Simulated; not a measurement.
# YHg2: response to strain

Aim: deform YHg2 (zz strain of +2 %) and compute stress, forces and field gradients with LAPW, PAW and all-electron datasets made for the crystal.

Computed with an electronic-structure code (DFT PBEsol, scalar-relativistic, unless a step's input says otherwise).

### Step 1. The structure to begin with

The structure is hexagonal, space group P6/mmm (No. 191). The conventional cell has a = 4.771 Å, b = 4.771 Å, c = 3.536 Å, α = 90.00°, β = 90.00°, γ = 120.00°. Y (site symmetry 6/mmm) has 12 Hg at 3.27 Å and 2 Y at 3.54 Å in its first shell of neighbours. Hg (site symmetry -6m2) has 3 Hg at 2.75 Å and 6 Y at 3.27 Å in its first shell of neighbours.

As a file:

```xyz
3
Lattice="4.7710 0.0000 0.0000 -2.3855 4.1318 0.0000 0.0000 0.0000 3.5360" Properties=species:S:1:pos:R:3 pbc="T T T"
Y     0.0000    0.0000    0.0000
Hg    0.0000    2.7545    1.7680
Hg    2.3855    1.3773    1.7680
```

Atoms are numbered in the order of the input: Y1, Hg2, Hg3.

### Step 2. After the deformation

Space group P6/mmm before, P6/mmm after.

### Step 3. All-electron LAPW

The input, input.yaml:

```yaml
crystal:
  lattice:
    - [4.7710012118, 0.0, 0.0]
    - [-2.3855006059, 4.1318082509, 0.0]
    - [0.0, 0.0, 3.60672]
  atoms:
    - { symbol: "Y", position: [0.0, 0.0, 0.0] }
    - { symbol: Hg, position: [0.3333333333, 0.6666666667, 0.5] }
    - { symbol: Hg, position: [0.6666666667, 0.3333333333, 0.5] }
kpoints:
  mp_grid: { grid: [10, 10, 12] }
  band_path:
    path:
      - [0.0, 0.0, 0.0]
      - [0.5, 0.0, 0.0]
      - [0.3333333333, 0.3333333333, 0.0]
      - [0.0, 0.0, 0.0]
      - [0.0, 0.0, 0.5]
      - [0.5, 0.0, 0.5]
      - [0.3333333333, 0.3333333333, 0.5]
      - [0.0, 0.0, 0.5]
      - [0.5, 0.0, 0.5]
    npoints: 5
scf:
  occupations: { method: fermi_dirac, width: 0.03 }
hamiltonian:
  xc: pbesol
  pseudopotentials: { kind: all_electron, lapw: { basis_error: 0.001 } }
output:
  forces: true
  stress: true
  eigenvalues: true
```

Launch:

```sh
dft run input.yaml --threads 1 --pin off --max-ram 4096MiB --backend cpu --events-out ev --progress --plain --runs-dir out
```

Standard output, shortened:

```text
LAPW: plane waves up to 8.524 Å⁻¹, error target 1.0e-3 eV per atom; small_component_spin mean_spin; Y in spheres of 1.377 Å, 29 of its electrons in bands, Dirac shells []; Hg in spheres of 1.377 Å, 44 of its electrons in bands, Dirac shells []
[...]
Pseudopotentials: kind: all_electron
Pseudopotential: Y, LAPW, valence charge 29, Koelling and Harmon's equation, gaussian nucleus
Pseudopotential: Hg, LAPW, valence charge 44, Koelling and Harmon's equation, gaussian nucleus
Functional definition: PBEsol
[...]
Crystal: 3 atoms, lattice volume = 71.099 Å³
Basis set: ecut = 276.82067540792855 eV, 741 PW (Γ), exchange–correlation at level 2
Bands: 71, of which v1, the nominal top of the filled ones, is band 59 counted from 1 (58 counted from 0)
Symmetry: 24 space group operations
Space group: P6/mmm (ITA 191), of the structure as read, at distance tolerance 4.1e-5 Å
k-points: 98 of 1200
[...]
SCF iter   1: F=—  HF=-1159436.889923 eV  |F-HF|=—  |Δ(HF+E_count)|=         —  Δρ=2.68e-2  dr2=8.35e-1  ethr=7.13e-4  ⟨swp⟩=2.2  Hψ=41770  notcnv=0
[...]
SCF iter   8: F=-1159436.204122 eV  HF=-1159436.204122 eV  |F-HF|=3.52e-8  |Δ(HF+E_count)|=   9.78e-8  Δρ=5.36e-6  dr2=2.94e-8  ethr=2.95e-10  ⟨swp⟩=2.0  Hψ=20270  notcnv=0
[...]
NSCF: frozen V_eff on 41 k-points
SCF converged after 8 iterations
Free energy (F): -1159436.204122 eV
[...]
E sigma→0 (E₀):  -1159436.200925 eV
Entropy (-TS):   -0.006394 eV (-2.131 meV/atom)
Fermi energy:    17.519042 eV
[...]
--- Forces (eV/Å), atoms counted from 1 ---
  atom   1  Y      0.00000000    -0.00000000     0.00000000
  atom   2  Hg     0.00000000     0.00000000     0.00000000
  atom   3  Hg     0.00000000    -0.00000000     0.00000000
[...]
--- Stress (GPa, compression-positive) ---
        0.577475       0.000000       0.000000
       -0.000000       0.577475       0.000000
        0.000000       0.000000      -3.258216
  P = ⅓ Tr σ = -0.7011 GPa (-7.011 kbar)
--- Band table (eV; the first three rows and the last of 98) ---
[...]
```

It took 2.4 min on 1 thread of Arm Neoverse V1, shared host; peak memory 0.94 GiB.

Read from it: pressure -0.70 GPa; no gap.

### Step 4. Frozen-core PAW

The input, input.yaml:

```yaml
crystal:
  lattice:
    - [4.7710012118, 0.0, 0.0]
    - [-2.3855006059, 4.1318082509, 0.0]
    - [0.0, 0.0, 3.60672]
  atoms:
    - { symbol: "Y", position: [0.0, 0.0, 0.0] }
    - { symbol: Hg, position: [0.3333333333, 0.6666666667, 0.5] }
    - { symbol: Hg, position: [0.6666666667, 0.3333333333, 0.5] }
kpoints:
  mp_grid: { grid: [10, 10, 12] }
scf:
  occupations: { method: fermi_dirac, width: 0.03 }
hamiltonian:
  xc: pbesol
  pseudopotentials: { kind: paw }
output:
  forces: true
  stress: true
  eigenvalues: true
  efg: { contact_densities: true }
```

Launch:

```sh
dft run input.yaml --threads 1 --pin off --max-ram 4096MiB --backend cpu --events-out ev --progress --plain --runs-dir out
```

Standard output, shortened:

```text
Y, Hg: output.efg is read without spin–orbit coupling, which moves field gradients at and beside such atoms by some per cent and up to a factor of two; PAW files take it under magnetization.noncollinear and magnetization.spin_orbit
[...]
Pseudopotentials: kind: paw
Pseudopotential: Y, paw, valence charge 11, recommended cutoff 420 eV (normal)
Pseudopotential: Hg, paw, valence charge 20, recommended cutoff 420 eV (normal)
[... 1 set-up line as earlier in the session ...]
[...]
Crystal: 3 atoms, lattice volume = 71.099 Å³
Basis set: ecut = 420 eV, 1327 PW (Γ), exchange–correlation on 64×64×50 points (8 copies of the dense FFT grid, shifted against one another)
Bands: 31, of which v1, the nominal top of the filled ones, is band 26 counted from 1 (25 counted from 0)
[... 2 set-up lines as earlier in the session ...]
k-points: 98 of 1200
[...]
  atom   1  Y     -0.00000000    -0.00000000     0.00000000
  atom   2  Hg     0.00000000     0.00000000     0.00000000
  atom   3  Hg     0.00000000    -0.00000000     0.00000000
[...]
--- Stress (GPa, compression-positive) ---
        0.571450      -0.000000       0.000000
        0.000000       0.571450       0.000000
        0.000000       0.000000      -3.258799
  P = ⅓ Tr σ = -0.7053 GPa (-7.053 kbar)
--- PAW observables at the nuclei: V_zz in 10²¹ V/m², potentials from the cell's mean, atoms counted from 1 ---
  atom   1  Y  V_zz =    -1.589568   η = 0.0000   by run symmetry: allowed
            electrostatic potential = -5720.395119 V   contact ρ = 443148.644021 e/Å³
  atom   2  Hg V_zz =   +31.183089   η = 0.0000   by run symmetry: allowed
            electrostatic potential = -16794.786460 V   contact ρ = 14111749.927758 e/Å³
  atom   3  Hg V_zz =   +31.183089   η = 0.0000   by run symmetry: allowed
            electrostatic potential = -16794.786460 V   contact ρ = 14111749.927758 e/Å³
--- Band table (eV; the first three rows and the last of 98) ---
[...]
```

Wall time 12 s (1 thread of Arm Neoverse V1, shared host); peak memory 0.5 GiB.

Result: pressure -0.71 GPa; no gap; Vzz Y1 -1.59 (η = 0.00), Hg2 31.2 (η = 0.00) (10²¹ V/m²).

### Step 5. Datasets made for this crystal

input.yaml: that of step 4 with these lines changed.

```diff
@@ -15,3 +15,3 @@
   xc: pbesol
-  pseudopotentials: { kind: paw }
+  pseudopotentials: { kind: all_electron, datasets: crystal }
 output:
```

Launch:

```sh
dft run input.yaml --threads 1 --pin off --max-ram 4096MiB --backend cpu --events-out ev --progress --plain --runs-dir out
```

Standard output, shortened:

```text
[...]
band count auto-derived: 23 (N_el = 35.0; filled up to band 18; 22 by the electrons, moments and atoms)
Y, Hg: output.efg is read without spin–orbit coupling, which moves field gradients at and beside such atoms by some per cent and up to a factor of two; PAW files take it under magnetization.noncollinear and magnetization.spin_orbit
[...]
[... 1 set-up line as earlier in the session ...]
Pseudopotential: Y, paw, valence charge 11, recommended cutoff 260 eV (normal), Koelling and Harmon's equation, gaussian nucleus
Pseudopotential: Hg, paw, valence charge 12, recommended cutoff 260 eV (normal), Koelling and Harmon's equation, gaussian nucleus
[... 1 set-up line as earlier in the session ...]
[...]
Crystal: 3 atoms, lattice volume = 71.099 Å³
Basis set: ecut = 260 eV, 681 PW (Γ), exchange–correlation on 54×54×40 points (8 copies of the dense FFT grid, shifted against one another)
[...]
        0.582555       0.000000       0.000000
       -0.000000       0.582555       0.000000
        0.000000       0.000000      -3.260424
  P = ⅓ Tr σ = -0.6984 GPa (-6.984 kbar)
--- PAW observables at the nuclei: V_zz in 10²¹ V/m², potentials from the cell's mean, atoms counted from 1 ---
  atom   1  Y  V_zz =    -1.554054   η = 0.0000   by run symmetry: allowed
            electrostatic potential = -5718.506596 V   contact ρ = 443213.491687 e/Å³
  atom   2  Hg V_zz =   +30.925427   η = 0.0000   by run symmetry: allowed
            electrostatic potential = -16791.708515 V   contact ρ = 14102776.339130 e/Å³
  atom   3  Hg V_zz =   +30.925427   η = 0.0000   by run symmetry: allowed
            electrostatic potential = -16791.708515 V   contact ρ = 14102776.339130 e/Å³
--- Band table (eV; the first three rows and the last of 98) ---
  k-point 0: bands = ["-25.7108", "-5.7070", "-5.7070", "-5.5731", "8.2809", "9.5087", "9.7320", "9.7320", "9.9014", "9.9014", "10.1031", "10.1031", "10.4043", "10.7516", "10.7516", "16.7833", "16.7833", "17.4963", "18.3315", "20.6112"]
[...]
```

It took 23 s on 1 thread of Arm Neoverse V1, shared host; peak memory 0.66 GiB.

Read from it: pressure -0.70 GPa; no gap; Vzz Y1 -1.55 (η = 0.00), Hg2 30.9 (η = 0.00) (10²¹ V/m²).

### Step 6. Stress and forces compared

Stress (GPa, compression positive):

```tsv
method	xx	yy	zz	yz	xz	xy
LAPW	0.58	0.58	-3.26	0.00	0.00	0.00
PAW	0.57	0.57	-3.26	0.00	0.00	0.00
crystal datasets	0.58	0.58	-3.26	0.00	0.00	0.00
```

| method | pressure (GPa) | Vzz Y1 (10²¹ V/m²) | Vzz Hg2 (10²¹ V/m²) | SCF cycles, by the record's count |
| --- | --- | --- | --- | --- |
| LAPW | -0.70 | – | – | 8 |
| PAW | -0.71 | -1.59 | 31.18 | 6 |
| crystal datasets | -0.70 | -1.55 | 30.93 | 8 |

### Step 7. What came out

| quantity | value |
| --- | --- |
| pressure | LAPW -0.70, PAW -0.71, crystal datasets -0.70 GPa |
| largest shear or deviatoric stress (LAPW) | 2.56 GPa |

The largest part of the stress beyond the pressure is 2.56 GPa in size, in the zz component; the atoms are carried along and not relaxed. No run of the undeformed cell stands beside it, so pressure and stress hold what the given cell had before the change, as far as its symmetry allows. PAW: stress within 0.01 GPa of LAPW. Crystal datasets: stress within 0.01 GPa of LAPW. Spin-orbit coupling is left out, though the cell holds Hg; in elements this heavy it can shift bands and gaps by tenths of an eV.
